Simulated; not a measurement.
# Th: what the functional changes

How much do pressure and electronic structure of Th hang on the functional? The cell is held and solved under LDA, PBEsol, r²SCAN. Some runs scale the volume too.

Computed with an electronic-structure code (DFT, scalar-relativistic, functionals as named in each step, unless a step's input says otherwise).

**1. The starting structure**

Symmetry: Im-3m, No. 229, cubic system. The conventional cell has a = 4.110 Å, b = 4.110 Å, c = 4.110 Å, α = 90.00°, β = 90.00°, γ = 90.00°. Th (site symmetry m-3m) is surrounded by 8 Th at 3.56 Å.

Structure file:

```xyz
1
Lattice="-2.0550 2.0550 2.0550 2.0550 -2.0550 2.0550 2.0550 2.0550 -2.0550" Properties=species:S:1:pos:R:3 pbc="T T T"
Th    0.0000    0.0000    0.0000
```

**2. LDA, LAPW**

Input file input.yaml:

```yaml
crystal:
  lattice:
    - [-2.055, 2.055, 2.055]
    - [2.055, -2.055, 2.055]
    - [2.055, 2.055, -2.055]
  atoms:
    - { symbol: Th, position: [0.0, 0.0, 0.0] }
kpoints:
  mp_grid: { grid: [11, 11, 11] }
  band_path:
    path:
      - [0.0, 0.0, 0.0]
      - [0.5, -0.5, 0.5]
      - [0.0, 0.0, 0.5]
      - [0.0, 0.0, 0.0]
      - [0.25, 0.25, 0.25]
      - [0.5, -0.5, 0.5]
      - [0.25, 0.25, 0.25]
      - [0.0, 0.0, 0.5]
    npoints: 5
scf:
  occupations: { method: fermi_dirac, width: 0.03 }
hamiltonian:
  xc: lda
  pseudopotentials: { kind: all_electron, lapw: { basis_error: 0.0005 } }
output:
  forces: true
  stress: true
  eigenvalues: true
```

Log, cut to the lines that bear on the results:

```text
LAPW: plane waves up to 6.096 Å⁻¹, error target 5.0e-4 eV per atom; small_component_spin mean_spin; Th in spheres of 1.780 Å, 28 of its electrons in bands, Dirac shells []
[...]
Pseudopotentials: kind: all_electron
Pseudopotential: Th, LAPW, valence charge 28, Koelling and Harmon's equation, gaussian nucleus
Functional definition: SPW92
[...]
Crystal: 1 atoms, lattice volume = 34.713 Å³
Basis set: ecut = 141.57453349700904 eV, 135 PW (Γ), exchange–correlation at level 2
Bands: 18, of which v1, the nominal top of the filled ones, is band 14 counted from 1 (13 counted from 0)
Symmetry: 48 space group operations
Space group: Im-3m (ITA 229), of the structure as read, at distance tolerance 3.3e-5 Å
k-points: 56 of 1331
[...]
SCF iter   1: F=—  HF=-718941.481612 eV  |F-HF|=—  |Δ(HF+E_count)|=         —  Δρ=4.34e-3  dr2=6.71e-3  ethr=2.38e-5  ⟨swp⟩=3.8  Hψ=7158  notcnv=0
[...]
SCF iter   7: F=-718941.480171 eV  HF=-718941.480171 eV  |F-HF|=5.40e-8  |Δ(HF+E_count)|=   3.46e-7  Δρ=1.18e-5  dr2=4.51e-8  ethr=3.88e-9  ⟨swp⟩=2.0  Hψ=3257  notcnv=0
[...]
NSCF: frozen V_eff on 36 k-points
SCF converged after 7 iterations
Free energy (F): -718941.480171 eV
[...]
E sigma→0 (E₀):  -718941.477856 eV
Entropy (-TS):   -0.004629 eV (-4.629 meV/atom)
Fermi energy:    19.027097 eV
[...]
--- Forces (eV/Å), atoms counted from 1 ---
  atom   1  Th    -0.00000000     0.00000000     0.00000000
[...]
--- Stress (GPa, compression-positive) ---
       -7.346414       0.000000      -0.000000
        0.000000      -7.346414      -0.000000
       -0.000000      -0.000000      -7.346414
  P = ⅓ Tr σ = -7.3464 GPa (-73.464 kbar)
--- Band table (eV; the first three rows and the last of 56) ---
  k-point 0: bands = ["-164.2932", "-164.2932", "-164.2932", "-64.9621", "-64.9621", "-64.9556", "-64.9556", "-64.9556", "-20.6681", "2.5062", "2.5062", "2.5062", "14.4343", "20.1601", "20.1601", "20.1601", "20.3475", "20.3475"]
[...]
```

Wall time 4 s (1 thread, shared host).

Result: pressure -7.35 GPa; no gap.

**3. LDA, PAW**

input.yaml: that of step 2 with these lines changed.

```diff
@@ -24,3 +24,3 @@
   xc: lda
-  pseudopotentials: { kind: all_electron, lapw: { basis_error: 0.0005 } }
+  pseudopotentials: { kind: paw }
 output:
@@ -29 +29,2 @@
   eigenvalues: true
+  efg: { contact_densities: true }
```

Log, cut to the lines that bear on the results:

```text
Th: output.efg is read without spin–orbit coupling, which moves field gradients at and beside such atoms by some per cent and up to a factor of two; PAW files take it under magnetization.noncollinear and magnetization.spin_orbit
[...]
Pseudopotentials: kind: paw
Pseudopotential: Th, paw, valence charge 12, recommended cutoff 420 eV (normal)
Functional definition: SPW92
[...]
Crystal: 1 atoms, lattice volume = 34.713 Å³
Basis set: ecut = 420 eV, 675 PW (Γ)
Bands: 10, of which v1, the nominal top of the filled ones, is band 6 counted from 1 (5 counted from 0)
Symmetry: 48 space group operations
Space group: Im-3m (ITA 229), of the structure as read, at distance tolerance 3.3e-5 Å
k-points: 56 of 1331
[...]
SCF iter   1: F=—  HF=-12872.105367 eV  |F-HF|=—  |Δ(HF+E_count)|=         —  Δρ=3.33e-3  dr2=2.03e-3  ethr=1.77e-3  ⟨swp⟩=4.3  Hψ=2963  notcnv=0
[...]
NSCF: frozen V_eff on 36 k-points
SCF converged after 6 iterations
Free energy (F): -12872.105304 eV
[...]
E sigma→0 (E₀):  -12872.102997 eV
Entropy (-TS):   -0.004614 eV (-4.614 meV/atom)
Fermi energy:    14.036318 eV
[...]
--- Forces (eV/Å), atoms counted from 1 ---
  atom   1  Th    -0.00000000    -0.00000000     0.00000000
[...]
--- Stress (GPa, compression-positive) ---
       -7.408007       0.000000       0.000000
       -0.000000      -7.408007      -0.000000
        0.000000       0.000000      -7.408007
  P = ⅓ Tr σ = -7.4080 GPa (-74.080 kbar)
--- PAW observables at the nuclei: V_zz in 10²¹ V/m², potentials from the cell's mean, atoms counted from 1 ---
  atom   1  Th V_zz =    +0.000000   η = 0.0000   by run symmetry: forbidden
            electrostatic potential = -20420.699623 V   contact ρ = 30952748.477017 e/Å³
--- Band table (eV; the first three rows and the last of 56) ---
  k-point 0: bands = ["-25.6752", "-2.4890", "-2.4890", "-2.4890", "9.4447", "15.1585", "15.1585", "15.1585", "15.3609", "15.3609"]
[...]
```

Wall time 3 s (1 thread, shared host).

Read from it: pressure -7.41 GPa; no gap.

**4. PBEsol, LAPW**

input.yaml: that of step 3 with these lines changed.

```diff
@@ -23,4 +23,4 @@
 hamiltonian:
-  xc: lda
-  pseudopotentials: { kind: paw }
+  xc: pbesol
+  pseudopotentials: { kind: all_electron, lapw: { basis_error: 0.0005 } }
 output:
@@ -29,2 +29 @@
   eigenvalues: true
-  efg: { contact_densities: true }
```

Log, cut to the lines that bear on the results:

```text
LAPW: plane waves up to 6.099 Å⁻¹, error target 5.0e-4 eV per atom; small_component_spin mean_spin; Th in spheres of 1.780 Å, 28 of its electrons in bands, Dirac shells []
[...]
Pseudopotentials: kind: all_electron
Pseudopotential: Th, LAPW, valence charge 28, Koelling and Harmon's equation, gaussian nucleus
Functional definition: PBEsol
[...]
Crystal: 1 atoms, lattice volume = 34.713 Å³
Basis set: ecut = 141.7152945172965 eV, 135 PW (Γ), exchange–correlation at level 2
Bands: 18, of which v1, the nominal top of the filled ones, is band 14 counted from 1 (13 counted from 0)
Symmetry: 48 space group operations
Space group: Im-3m (ITA 229), of the structure as read, at distance tolerance 3.3e-5 Å
k-points: 56 of 1331
[...]
SCF iter   1: F=—  HF=-719125.065730 eV  |F-HF|=—  |Δ(HF+E_count)|=         —  Δρ=4.83e-3  dr2=8.56e-3  ethr=3.04e-5  ⟨swp⟩=3.6  Hψ=7114  notcnv=0
[...]
SCF iter   8: F=-719125.063939 eV  HF=-719125.063939 eV  |F-HF|=9.31e-10  |Δ(HF+E_count)|=   5.66e-8  Δρ=4.10e-6  dr2=3.76e-9  ethr=5.36e-11  ⟨swp⟩=2.3  Hψ=3275  notcnv=0
[...]
NSCF: frozen V_eff on 36 k-points
SCF converged after 8 iterations
Free energy (F): -719125.063939 eV
[...]
E sigma→0 (E₀):  -719125.061662 eV
Entropy (-TS):   -0.004553 eV (-4.553 meV/atom)
Fermi energy:    19.128688 eV
[...]
--- Forces (eV/Å), atoms counted from 1 ---
  atom   1  Th    -0.00000000     0.00000000    -0.00000000
[...]
--- Stress (GPa, compression-positive) ---
       -6.055346      -0.000000       0.000000
       -0.000000      -6.055346      -0.000000
        0.000000      -0.000000      -6.055346
  P = ⅓ Tr σ = -6.0553 GPa (-60.553 kbar)
--- Band table (eV; the first three rows and the last of 56) ---
  k-point 0: bands = ["-164.2619", "-164.2619", "-164.2619", "-64.8834", "-64.8834", "-64.8771", "-64.8771", "-64.8771", "-20.4537", "2.6532", "2.6532", "2.6532", "14.5270", "20.2936", "20.2936", "20.2936", "20.4633", "20.4633"]
[...]
```

It took 3.9 s on 1 thread, shared host.

Result: pressure -6.06 GPa; no gap.

**5. PBEsol, PAW**

input.yaml: that of step 4 with these lines changed.

```diff
@@ -24,3 +24,3 @@
   xc: pbesol
-  pseudopotentials: { kind: all_electron, lapw: { basis_error: 0.0005 } }
+  pseudopotentials: { kind: paw }
 output:
@@ -29 +29,2 @@
   eigenvalues: true
+  efg: { contact_densities: true }
```

Log, cut to the lines that bear on the results:

```text
Th: output.efg is read without spin–orbit coupling, which moves field gradients at and beside such atoms by some per cent and up to a factor of two; PAW files take it under magnetization.noncollinear and magnetization.spin_orbit
[...]
Pseudopotentials: kind: paw
Pseudopotential: Th, paw, valence charge 12, recommended cutoff 420 eV (normal)
Functional definition: PBEsol
[...]
Crystal: 1 atoms, lattice volume = 34.713 Å³
Basis set: ecut = 420 eV, 675 PW (Γ), exchange–correlation on 48×48×48 points (8 copies of the dense FFT grid, shifted against one another)
Bands: 10, of which v1, the nominal top of the filled ones, is band 6 counted from 1 (5 counted from 0)
Symmetry: 48 space group operations
Space group: Im-3m (ITA 229), of the structure as read, at distance tolerance 3.3e-5 Å
k-points: 56 of 1331
[...]
NSCF: frozen V_eff on 36 k-points
SCF converged after 6 iterations
Free energy (F): -13055.899442 eV
[...]
E sigma→0 (E₀):  -13055.897175 eV
Entropy (-TS):   -0.004534 eV (-4.534 meV/atom)
Fermi energy:    14.139538 eV
[...]
--- Forces (eV/Å), atoms counted from 1 ---
  atom   1  Th    -0.00000000     0.00000000     0.00000000
[...]
--- Stress (GPa, compression-positive) ---
       -6.114963      -0.000000       0.000000
        0.000000      -6.114963       0.000000
        0.000000      -0.000000      -6.114963
  P = ⅓ Tr σ = -6.1150 GPa (-61.150 kbar)
--- PAW observables at the nuclei: V_zz in 10²¹ V/m², potentials from the cell's mean, atoms counted from 1 ---
  atom   1  Th V_zz =    -0.000000   η = 0.0000   by run symmetry: forbidden
            electrostatic potential = -20420.401840 V   contact ρ = 31035631.594691 e/Å³
--- Band table (eV; the first three rows and the last of 56) ---
  k-point 0: bands = ["-25.4571", "-2.3408", "-2.3408", "-2.3408", "9.5394", "15.2930", "15.2930", "15.2930", "15.4785", "15.4785"]
[...]
```

Wall time 2.7 s (1 thread, shared host).

In short: pressure -6.11 GPa; no gap.

**6. r²SCAN, LAPW**

input.yaml: that of step 5 with these lines changed.

```diff
@@ -23,4 +23,4 @@
 hamiltonian:
-  xc: pbesol
-  pseudopotentials: { kind: paw }
+  xc: r2scan
+  pseudopotentials: { kind: all_electron, lapw: { basis_error: 0.0005 } }
 output:
@@ -29,2 +29 @@
   eigenvalues: true
-  efg: { contact_densities: true }
```

Log, cut to the lines that bear on the results:

```text
LAPW: plane waves up to 6.106 Å⁻¹, error target 5.0e-4 eV per atom; small_component_spin mean_spin; Th in spheres of 1.780 Å, 28 of its electrons in bands, Dirac shells []
[...]
Pseudopotentials: kind: all_electron
Pseudopotential: Th, LAPW, valence charge 28, Koelling and Harmon's equation, gaussian nucleus
Functional definition: r2SCAN
[...]
Crystal: 1 atoms, lattice volume = 34.713 Å³
Basis set: ecut = 142.0536413919475 eV, 135 PW (Γ), exchange–correlation at level 3
Bands: 18, of which v1, the nominal top of the filled ones, is band 14 counted from 1 (13 counted from 0)
Symmetry: 48 space group operations
Space group: Im-3m (ITA 229), of the structure as read, at distance tolerance 3.3e-5 Å
k-points: 56 of 1331
[...]
SCF iter   1: F=—  HF=-719389.951551 eV  |F-HF|=—  |Δ(HF+E_count)|=         —  Δρ=6.23e-3  dr2=1.51e-2  dr2_τ=2.49e0  ethr=5.38e-5  ⟨swp⟩=3.4  Hψ=7049  notcnv=0
[...]
SCF iter   7: F=-719389.994768 eV  HF=-719389.994768 eV  |F-HF|=1.16e-10  |Δ(HF+E_count)|=   1.14e-7  Δρ=1.04e-6  dr2=2.28e-10  dr2_τ=2.81e-10  ethr=1.22e-10  ⟨swp⟩=3.0  Hψ=3578  notcnv=0
[...]
NSCF: frozen V_eff on 36 k-points
SCF converged after 7 iterations
Free energy (F): -719389.994768 eV
[...]
E sigma→0 (E₀):  -719389.993236 eV
Entropy (-TS):   -0.003063 eV (-3.063 meV/atom)
Fermi energy:    19.359951 eV
[...]
--- Forces (eV/Å), atoms counted from 1 ---
  atom   1  Th    -0.00000000     0.00000000     0.00000000
[...]
--- Stress (GPa, compression-positive) ---
       -3.209199      -0.000000      -0.000000
       -0.000000      -3.209199       0.000000
       -0.000000       0.000000      -3.209199
  P = ⅓ Tr σ = -3.2092 GPa (-32.092 kbar)
--- Band table (eV; the first three rows and the last of 56) ---
  k-point 0: bands = ["-167.9398", "-167.9398", "-167.9398", "-66.5000", "-66.5000", "-66.5000", "-66.4983", "-66.4983", "-21.3231", "2.1613", "2.1613", "2.1613", "14.5373", "20.7132", "20.7132", "20.7132", "20.8597", "20.8597"]
[...]
```

It took 5.6 s on 1 thread, shared host.

In short: pressure -3.21 GPa; no gap.

**7. r²SCAN, PAW**

input.yaml: that of step 6 with these lines changed.

```diff
@@ -24,3 +24,3 @@
   xc: r2scan
-  pseudopotentials: { kind: all_electron, lapw: { basis_error: 0.0005 } }
+  pseudopotentials: { kind: paw }
 output:
@@ -29 +29,2 @@
   eigenvalues: true
+  efg: { contact_densities: true }
```

Log, cut to the lines that bear on the results:

```text
Th: output.efg is read without spin–orbit coupling, which moves field gradients at and beside such atoms by some per cent and up to a factor of two; PAW files take it under magnetization.noncollinear and magnetization.spin_orbit
[...]
Pseudopotentials: kind: paw
Pseudopotential: Th, paw, valence charge 12, recommended cutoff 500 eV (meta_gga)
Functional definition: r2SCAN
[...]
Crystal: 1 atoms, lattice volume = 34.713 Å³
Basis set: ecut = 500 eV, 935 PW (Γ), exchange–correlation on 108×108×108 points (64 copies of the dense FFT grid, shifted against one another)
Bands: 10, of which v1, the nominal top of the filled ones, is band 6 counted from 1 (5 counted from 0)
Symmetry: 48 space group operations
Space group: Im-3m (ITA 229), of the structure as read, at distance tolerance 3.3e-5 Å
k-points: 56 of 1331
[...]
NSCF: frozen V_eff on 36 k-points
SCF converged after 6 iterations
Free energy (F): -13244.381795 eV
[...]
E sigma→0 (E₀):  -13244.380268 eV
Entropy (-TS):   -0.003054 eV (-3.054 meV/atom)
Fermi energy:    14.369518 eV
[...]
--- Forces (eV/Å), atoms counted from 1 ---
  atom   1  Th     0.00000000     0.00000000    -0.00000000
[...]
--- Stress (GPa, compression-positive) ---
       -3.262056       0.000000      -0.000000
       -0.000000      -3.262056       0.000000
       -0.000000      -0.000000      -3.262056
  P = ⅓ Tr σ = -3.2621 GPa (-32.621 kbar)
--- PAW observables at the nuclei: V_zz in 10²¹ V/m², potentials from the cell's mean, atoms counted from 1 ---
  atom   1  Th V_zz =    +0.000000   η = 0.0000   by run symmetry: forbidden
            electrostatic potential = -20419.659208 V   contact ρ = 31062234.810195 e/Å³
--- Band table (eV; the first three rows and the last of 56) ---
  k-point 0: bands = ["-26.3256", "-2.8384", "-2.8384", "-2.8384", "9.5498", "15.7124", "15.7124", "15.7124", "15.8723", "15.8723"]
[...]
```

It took 4.8 s on 1 thread, shared host.

In short: pressure -3.26 GPa; no gap.

**8. r²SCAN, LAPW, volume × 0.96**

Input file input.yaml:

```yaml
crystal:
  lattice:
    - [-2.0272263251, 2.0272263251, 2.0272263251]
    - [2.0272263251, -2.0272263251, 2.0272263251]
    - [2.0272263251, 2.0272263251, -2.0272263251]
  atoms:
    - { symbol: Th, position: [0.0, 0.0, 0.0] }
kpoints:
  mp_grid: { grid: [11, 11, 11] }
scf:
  occupations: { method: fermi_dirac, width: 0.03 }
hamiltonian:
  xc: r2scan
  pseudopotentials: { kind: all_electron, lapw: { basis_error: 0.0005 } }
output:
  forces: true
  stress: true
  eigenvalues: true
```

Log, cut to the lines that bear on the results:

```text
LAPW: plane waves up to 6.195 Å⁻¹, error target 5.0e-4 eV per atom; small_component_spin mean_spin; Th in spheres of 1.756 Å, 28 of its electrons in bands, Dirac shells []
[...]
Pseudopotentials: kind: all_electron
Pseudopotential: Th, LAPW, valence charge 28, Koelling and Harmon's equation, gaussian nucleus
Functional definition: r2SCAN
[...]
Crystal: 1 atoms, lattice volume = 33.325 Å³
Basis set: ecut = 146.22480666191476 eV, 135 PW (Γ), exchange–correlation at level 3
Bands: 18, of which v1, the nominal top of the filled ones, is band 14 counted from 1 (13 counted from 0)
Symmetry: 48 space group operations
Space group: Im-3m (ITA 229), of the structure as read, at distance tolerance 3.2e-5 Å
k-points: 56 of 1331
[...]
SCF iter   1: F=—  HF=-719389.969555 eV  |F-HF|=—  |Δ(HF+E_count)|=         —  Δρ=6.05e-3  dr2=1.31e-2  dr2_τ=2.59e0  ethr=4.67e-5  ⟨swp⟩=3.4  Hψ=7067  notcnv=0
[...]
SCF iter   8: F=-719390.012936 eV  HF=-719390.012936 eV  |F-HF|=2.86e-8  |Δ(HF+E_count)|=   2.92e-7  Δρ=9.05e-6  dr2=2.49e-8  dr2_τ=4.40e-9  ethr=1.76e-9  ⟨swp⟩=2.9  Hψ=3335  notcnv=0
[...]
SCF converged after 8 iterations
Free energy (F): -719390.012936 eV
[...]
E sigma→0 (E₀):  -719390.011185 eV
Entropy (-TS):   -0.003502 eV (-3.502 meV/atom)
Fermi energy:    20.220018 eV
[...]
--- Forces (eV/Å), atoms counted from 1 ---
  atom   1  Th    -0.00000000     0.00000000     0.00000000
[...]
--- Stress (GPa, compression-positive) ---
       -0.921251      -0.000000       0.000000
       -0.000000      -0.921251       0.000000
        0.000000       0.000000      -0.921251
  P = ⅓ Tr σ = -0.9213 GPa (-9.213 kbar)
--- Band table (eV; the first three rows and the last of 56) ---
  k-point 0: bands = ["-166.9182", "-166.9182", "-166.9182", "-65.4832", "-65.4832", "-65.4832", "-65.4811", "-65.4811", "-20.3735", "3.2131", "3.2131", "3.2131", "15.4037", "21.5784", "21.5784", "21.5784", "21.7719", "21.7719"]
[...]
```

Run time: 4.8 s. Hardware: 1 thread, shared host.

Result: pressure -0.92 GPa; no gap.

**9. r²SCAN, PAW, volume × 0.96**

input.yaml: that of step 8 with these lines changed.

```diff
@@ -13,3 +13,3 @@
   xc: r2scan
-  pseudopotentials: { kind: all_electron, lapw: { basis_error: 0.0005 } }
+  pseudopotentials: { kind: paw }
 output:
@@ -18 +18,2 @@
   eigenvalues: true
+  efg: { contact_densities: true }
```

Log, cut to the lines that bear on the results:

```text
Th: output.efg is read without spin–orbit coupling, which moves field gradients at and beside such atoms by some per cent and up to a factor of two; PAW files take it under magnetization.noncollinear and magnetization.spin_orbit
[...]
Pseudopotentials: kind: paw
Pseudopotential: Th, paw, valence charge 12, recommended cutoff 500 eV (meta_gga)
Functional definition: r2SCAN
[...]
Crystal: 1 atoms, lattice volume = 33.325 Å³
Basis set: ecut = 500 eV, 887 PW (Γ), exchange–correlation on 108×108×108 points (64 copies of the dense FFT grid, shifted against one another)
Bands: 10, of which v1, the nominal top of the filled ones, is band 6 counted from 1 (5 counted from 0)
Symmetry: 48 space group operations
Space group: Im-3m (ITA 229), of the structure as read, at distance tolerance 3.2e-5 Å
k-points: 56 of 1331
[...]
SCF converged after 7 iterations
Free energy (F): -13244.400461 eV
[...]
E sigma→0 (E₀):  -13244.398714 eV
Entropy (-TS):   -0.003494 eV (-3.494 meV/atom)
Fermi energy:    15.022459 eV
[...]
--- Forces (eV/Å), atoms counted from 1 ---
  atom   1  Th     0.00000000    -0.00000000    -0.00000000
[...]
--- Stress (GPa, compression-positive) ---
       -0.983330       0.000000       0.000000
        0.000000      -0.983330       0.000000
        0.000000       0.000000      -0.983330
  P = ⅓ Tr σ = -0.9833 GPa (-9.833 kbar)
--- PAW observables at the nuclei: V_zz in 10²¹ V/m², potentials from the cell's mean, atoms counted from 1 ---
  atom   1  Th V_zz =    -0.000000   η = 0.0000   by run symmetry: forbidden
            electrostatic potential = -20420.703190 V   contact ρ = 31062241.548286 e/Å³
--- Band table (eV; the first three rows and the last of 56) ---
  k-point 0: bands = ["-25.5827", "-1.9938", "-1.9938", "-1.9938", "10.2089", "16.3713", "16.3713", "16.3713", "16.5772", "16.5772"]
[...]
```

Run time: 4.1 s. Hardware: 1 thread, shared host.

In short: pressure -0.98 GPa; no gap.

**10. Comparison**

| run | pressure (GPa) | SCF cycles, all passes |
| --- | --- | --- |
| LDA, LAPW | -7.35 | 7 |
| LDA, PAW | -7.41 | 6 |
| PBEsol, LAPW | -6.06 | 8 |
| PBEsol, PAW | -6.11 | 6 |
| r²SCAN, LAPW | -3.21 | 7 |
| r²SCAN, PAW | -3.26 | 6 |
| r²SCAN, LAPW, volume × 0.96 | -0.92 | 8 |
| r²SCAN, PAW, volume × 0.96 | -0.98 | 7 |

**11. What came out**

| quantity | value |
| --- | --- |
| pressure, LDA (LAPW) | -7.35 GPa |
| pressure, PBEsol (LAPW) | -6.06 GPa |
| pressure, r²SCAN (LAPW) | -3.21 GPa |
| pressure, r²SCAN, LAPW, volume × 0.96 | -0.92 GPa |

In words: LAPW pressures run LDA (-7.3 GPa) < PBEsol (-6.1 GPa) < r²SCAN (-3.2 GPa); a lower pressure means a smaller equilibrium volume. A straight line through the two r²SCAN volumes puts zero pressure near 32.77 Å³/atom. Over the pairs set side by side here (LDA, PBEsol, r²SCAN, r²SCAN), PAW stays within 0.06 GPa of LAPW. Spin-orbit coupling is left out, though the cell holds Th; in elements this heavy it can shift bands and gaps by tenths of an eV.
